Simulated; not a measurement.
# AlBr2H2N: one molecule under many settings

How do the results and run time of AlBr2H2N respond when the settings are drawn wide?

Program: an electronic-structure code, Gaussian basis. Level of theory: the settings change from run to run. These are calculated values, not measurements.

## Step 1: The geometry

The geometry comes from an earlier relaxation with PBE0-D4 in a triple-zeta def2 set; it is a stationary point.

6 atoms, charge 0, spin multiplicity 1.

Atoms are counted from 1 here; the program's logs count them from 0.

Bond lengths: N1–Al2 1.748 Å, N1–H5 1.007 Å, N1–H6 1.007 Å, Al2–Br3 2.241 Å, Al2–Br4 2.241 Å. Angles: Al2–N1–H5 124.4°, Al2–N1–H6 124.3°, H5–N1–H6 111.3°, N1–Al2–Br3 119.8°, N1–Al2–Br4 119.8°, Br3–Al2–Br4 120.3°.

## Step 2: SVWN5/def2-SVPD

This run has multiplicity 3, density fitting with cc-pVTZ-jkfit, the search for lower states set to full.

Contents of in.yaml:

```yaml
crystal:
  periodic: [false, false, false]
  atoms:
    - {symbol: N, position_ang: [-0.146816, 1.033588, -0.042115]}
    - {symbol: Al, position_ang: [0.107771, -0.694466, 0.014892]}
    - {symbol: Br, position_ang: [1.634367, -1.550916, 1.413831]}
    - {symbol: Br, position_ang: [-1.094015, -2.042725, -1.311358]}
    - {symbol: H, position_ang: [0.353723, 1.700391, 0.521926]}
    - {symbol: H, position_ang: [-0.812831, 1.490029, -0.643277]}
basis:
  gaussian: {orbitals: def2-SVPD, fitting: {mean_field: cc-pVTZ-jkfit}}
magnetization: {spin_polarized: true, initial_magnetization: 2}
hamiltonian: {xc: {name: SVWN5}}
scf: {lower_state_search: full}
```

Command:

```
$ dft run in.yaml --threads 4 --pin off --events-out ev --progress --plain --max-ram 10444MiB
```

The log of the run:

```text
Functional definition: SVWN5
  name "SVWN5"
  cite "Dirac, Proc. Camb. Phil. Soc. 26, 376 (1930) doi:10.1017/S0305004100016108"
  cite "Slater, Phys. Rev. 81, 385 (1951) doi:10.1103/PhysRev.81.385"
  cite "Vosko, Wilk & Nusair, Can. J. Phys. 58, 1200 (1980) doi:10.1139/p80-159"
  exchange = slater_x
  correlation = vwn5_c
674 factors; integrals over basis functions are off by at most 1.9e-1 eV
mean field evaluation 1: about -147947.1185 eV, gradient 5.1e1 eV
mean field evaluation 2: about -147947.1210 eV, gradient 5.1e1 eV
mean field evaluation 4: about -147954.0277 eV, gradient 2.0e1 eV
mean field evaluation 8: about -147956.9959 eV, gradient 1.2e1 eV
mean field evaluation 16: about -147958.1865 eV, gradient 3.5e0 eV
mean field evaluation 32: about -147958.2818 eV, gradient 3.5e-6 eV
mean field evaluation 64: about -147958.2809 eV, gradient 1.5e-1 eV
mean field evaluation 96: about -147956.7323 eV, gradient 2.5e0 eV
mean field evaluation 128: about -147957.8264 eV, gradient 4.4e-2 eV
mean field evaluation 160: about -147948.0881 eV, gradient 2.8e1 eV
mean field evaluation 192: about -147957.9523 eV, gradient 4.9e0 eV
mean field evaluation 224: about -147951.9394 eV, gradient 1.7e1 eV
mean field evaluation 256: about -147955.2116 eV, gradient 1.2e0 eV
mean field evaluation 288: about -147398.5299 eV, gradient 1.4e2 eV
mean field evaluation 320: about -147958.2623 eV, gradient 3.8e-1 eV
mean field evaluation 352: about -147957.8948 eV, gradient 6.2e0 eV
mean field -147958.28178370 eV, -5437.3665658256 hartree, gradient 3.8e-6 eV, S^2 2.001411; 23 other end points of the search recorded, 0 dependent functions left out
reference -147958.28182721 eV, -5437.3665674247 hartree; 47, 45 occupied and 95, 97 virtual orbitals, 674 factors
Total energy: -147958.28182721 eV, -5437.3665674247 hartree
```

It took 38 s on 4 threads of Arm Neoverse N1, shared host.

⟨S²⟩ 2.001.

## Step 3: RPBE/def2-mTZVP

This run has atoms shaken by 0.15 Å, finite nuclei.

Contents of in.yaml:

```yaml
crystal:
  periodic: [false, false, false]
  atoms:
    - {symbol: N, position_ang: [-0.054120, 1.000953, -0.049414]}
    - {symbol: Al, position_ang: [0.053328, -0.597661, -0.048121]}
    - {symbol: Br, position_ang: [1.704495, -1.783136, 1.396387]}
    - {symbol: Br, position_ang: [-1.021039, -1.951583, -1.267981]}
    - {symbol: H, position_ang: [0.222342, 1.998988, 0.354145]}
    - {symbol: H, position_ang: [-0.689954, 1.503169, -0.610354]}
basis:
  gaussian: {orbitals: def2-mTZVP, nuclear_model: gaussian}
hamiltonian: {xc: {name: RPBE}}
```

The command is unchanged.

The log of the run:

```text
Functional definition: RPBE
  name "RPBE"
  cite "Hammer, Hansen & Nørskov, Phys. Rev. B 59, 7413 (1999) doi:10.1103/PhysRevB.59.7413"
  cite "Perdew, Burke & Ernzerhof, Phys. Rev. Lett. 77, 3865 (1996) doi:10.1103/PhysRevLett.77.3865"
  parameter kappa = 0.804
  parameter beta = 0.06672455060314922
  exchange = rpbe_x(kappa = kappa, mu = beta*pi^2/3)
  correlation = pbe_c(beta = beta)
1189 factors; their error is unknown
mean field evaluation 1: about -148194.9853 eV, gradient 7.6e1 eV
mean field evaluation 2: about -148147.8576 eV, gradient 1.3e2 eV
mean field evaluation 4: about -148205.3235 eV, gradient 1.6e1 eV
mean field evaluation 8: about -148205.9386 eV, gradient 5.2e-2 eV
mean field evaluation 16: about -148205.8773 eV, gradient 4.1e-5 eV
mean field -148205.87728759 eV, -5446.4655327671 hartree, gradient 4.1e-5 eV, S^2 0.000000; 0 other end points of the search recorded, 0 dependent functions left out
reference -148205.87732517 eV, -5446.4655341483 hartree; 46, 46 occupied and 73, 73 virtual orbitals, 1189 factors
Total energy: -148205.87732517 eV, -5446.4655341483 hartree
```

Wall time 1.6 s (4 threads of Arm Neoverse N1, shared host).

## Step 4: B3LYP/def2-mTZVPP

Options: D3(BJ) with three-body dispersion.

Contents of in.yaml:

```yaml
crystal:
  periodic: [false, false, false]
  atoms:
    - {symbol: N, position_ang: [-0.146816, 1.033588, -0.042115]}
    - {symbol: Al, position_ang: [0.107771, -0.694466, 0.014892]}
    - {symbol: Br, position_ang: [1.634367, -1.550916, 1.413831]}
    - {symbol: Br, position_ang: [-1.094015, -2.042725, -1.311358]}
    - {symbol: H, position_ang: [0.353723, 1.700391, 0.521926]}
    - {symbol: H, position_ang: [-0.812831, 1.490029, -0.643277]}
basis:
  gaussian: {orbitals: def2-mTZVPP}
hamiltonian: {xc: {name: B3LYP}, dispersion: d3bjatm}
output: {forces: true}
```

Launched as before.

The log of the run:

```text
Functional definition: B3LYP
  name "B3LYP"
  cite "Stephens, Devlin, Chabalowski & Frisch, J. Phys. Chem. 98, 11623 (1994) doi:10.1021/j100096a001"
  cite "Becke, Phys. Rev. A 38, 3098 (1988) doi:10.1103/PhysRevA.38.3098"
  cite "Lee, Yang & Parr, Phys. Rev. B 37, 785 (1988) doi:10.1103/PhysRevB.37.785"
  cite "Vosko, Wilk & Nusair, Can. J. Phys. 58, 1200 (1980) doi:10.1139/p80-159"
  parameter a0 = 0.2
  parameter ax = 0.72
  parameter ac = 0.81
  exchange = (1 - a0 - ax)*slater_x + ax*b88_x + a0*exact_x
  correlation = (1 - ac)*vwn_rpa_c + ac*lyp_c
1142 factors; integrals over basis functions are off by at most 7.4e-4 eV
mean field evaluation 1: about -148211.9518 eV, gradient 6.5e1 eV
mean field evaluation 2: about -148188.7503 eV, gradient 1.1e2 eV
mean field evaluation 4: about -148219.6262 eV, gradient 6.5e0 eV
mean field evaluation 8: about -148219.7419 eV, gradient 2.9e-1 eV
mean field evaluation 16: about -148219.7421 eV, gradient 1.1e-5 eV
mean field -148219.74213509 eV, -5446.9750565149 hartree, gradient 1.1e-5 eV, S^2 0.000000; 0 other end points of the search recorded, 0 dependent functions left out
the calculation of the forces begins
reference -148219.74237672 eV, -5446.9750653945 hartree; 46, 46 occupied and 82, 82 virtual orbitals, 1142 factors
Total energy: -148220.03876517 eV, -5446.9859574692 hartree
Atom 0 at    -0.146816     1.033588    -0.042115 Å, force    -0.012423     0.084027    -0.002838 eV/Å
Atom 1 at     0.107771    -0.694466     0.014892 Å, force     0.005666    -0.038081     0.001272 eV/Å
Atom 2 at     1.634367    -1.550916     1.413831 Å, force     0.147742    -0.071813     0.136637 eV/Å
Atom 3 at    -1.094015    -2.042725    -1.311358 Å, force    -0.119508    -0.120005    -0.130304 eV/Å
Atom 4 at     0.353723     1.700391     0.521926 Å, force     0.038386     0.081759     0.046679 eV/Å
Atom 5 at    -0.812831     1.490029    -0.643277 Å, force    -0.059863     0.064114    -0.051446 eV/Å
Dipole moment:    -0.073682     0.500168    -0.016501 e Å
```

Run time: 3.5 s. Hardware: 4 threads of Arm Neoverse N1, shared host.

Largest force 0.214 eV/Å, dipole 2.43 D.

## Step 5: wB97M-V/6-31G

Changes to in.yaml since step 4:

```diff
@@ -10,4 +10,3 @@
 basis:
-  gaussian: {orbitals: def2-mTZVPP}
-hamiltonian: {xc: {name: B3LYP}, dispersion: d3bjatm}
-output: {forces: true}
+  gaussian: {orbitals: 6-31G}
+hamiltonian: {xc: {name: wB97M-V}}
```

Same command.

The log of the run:

```text
Functional definition: wB97M-V
  name "wB97M-V"
  cite "Mardirossian & Head-Gordon, J. Chem. Phys. 144, 214110 (2016) doi:10.1063/1.4952647"
  cite "Becke, J. Chem. Phys. 107, 8554 (1997) doi:10.1063/1.475007"
  cite "Vydrov & Van Voorhis, J. Chem. Phys. 133, 244103 (2010) doi:10.1063/1.3521275"
  # Of w^i u^j: cxij and so on, Table III.
  parameter omega = 0.3/bohr
  parameter cx = 0.15
  parameter cx01 = 1.007
  parameter cx10 = 0.259
  parameter css00 = 0.443
  parameter css04 = -1.437
  parameter css10 = -4.535
  parameter css20 = -3.390
  parameter css43 = 4.278
  parameter cos00 = 1.000
  parameter cos10 = 1.358
  parameter cos20 = 2.924
  parameter cos21 = -8.812
  parameter cos60 = -1.390
  parameter cos61 = 9.142
  parameter b = 6.0
  parameter c = 0.01
  gx(w, u) = 1 - cx + cx01*u + cx10*w
  gss(w, u) = css00 + css04*u^4 + css10*w + css20*w^2 + css43*w^4*u^3
  gos(w, u) = cos00 + cos10*w + (cos20 + cos21*u)*w^2 + (cos60 + cos61*u)*w^6
  exchange = spin_sum(e_x_unif_sr(omega)*gx(b97_w, b97_u_x)) + cx*exact_x_sr(omega) + exact_x_lr(omega)
  correlation = spin_sum(e_c_pw_mod_same_spin*gss(b97_w, b97_u_same))
      + integral(e_c_pw_mod_opposite_spin*gos(b97_w_opposite, b97_u_opposite)) + vv10(b, c)
852 factors; integrals over basis functions are off by at most 3.0e-4 eV
248 factors; integrals over basis functions are off by at most 3.1e-6 eV
mean field evaluation 1: about -148181.9063 eV, gradient 4.5e1 eV
mean field evaluation 2: about -148181.8441 eV, gradient 4.6e1 eV
mean field evaluation 4: about -148186.3641 eV, gradient 1.3e0 eV
mean field evaluation 8: about -148186.4030 eV, gradient 1.2e-2 eV
mean field evaluation 16: about -148186.4030 eV, gradient 6.6e-5 eV
mean field -148186.40304224 eV, -5445.7498674507 hartree, gradient 6.6e-5 eV, S^2 0.000000; 0 other end points of the search recorded, 0 dependent functions left out
reference -148186.40308750 eV, -5445.7498691142 hartree; 46, 46 occupied and 38, 38 virtual orbitals, 852 factors
Total energy: -148186.40308750 eV, -5445.7498691142 hartree
```

It took 7.5 s on 4 threads of Arm Neoverse N1, shared host.

## Step 6: rPW86-PBE/STO-3G

This run has D3(BJ) dispersion, the search for lower states set to off.

Changes to in.yaml since step 5:

```diff
@@ -10,3 +10,4 @@
 basis:
-  gaussian: {orbitals: 6-31G}
-hamiltonian: {xc: {name: wB97M-V}}
+  gaussian: {orbitals: STO-3G}
+hamiltonian: {xc: {name: rPW86-PBE}, dispersion: d3bj}
+scf: {lower_state_search: off}
```

Launched as before.

The log of the run:

```text
Functional definition: rPW86-PBE
  name "rPW86-PBE"
  cite "Murray, Lee & Langreth, J. Chem. Theory Comput. 5, 2754 (2009) doi:10.1021/ct900365q"
  cite "Perdew, Burke & Ernzerhof, Phys. Rev. Lett. 77, 3865 (1996) doi:10.1103/PhysRevLett.77.3865"
  parent pbe
  exchange = rpw86_x
  correlation = pbe_c
these checks for a lower state are left out or cut short: stability, starts, cluster_reference, orbital_swaps, neighbouring_geometries, increment
544 factors; integrals over basis functions are off by at most 2.8e-5 eV
mean field evaluation 1: about -146633.4032 eV, gradient 3.5e1 eV
mean field evaluation 2: about -146614.4192 eV, gradient 8.6e1 eV
mean field evaluation 4: about -146637.8052 eV, gradient 3.7e0 eV
mean field evaluation 8: about -146637.8284 eV, gradient 2.8e-2 eV
mean field -146637.82837382 eV, -5388.8407980481 hartree, gradient 7.7e-7 eV, S^2 0.000000; 0 other end points of the search recorded, 0 dependent functions left out
reference -146637.82843863 eV, -5388.8408004298 hartree; 46, 46 occupied and 6, 6 virtual orbitals, 544 factors
Total energy: -146637.98425773 eV, -5388.8465266760 hartree
Checks for a lower state left out: stability, starts, cluster_reference, orbital_swaps, neighbouring_geometries, increment
```

It took 0.95 s on 4 threads of Arm Neoverse N1, shared host.

(Part 1 of 2 ends here.)
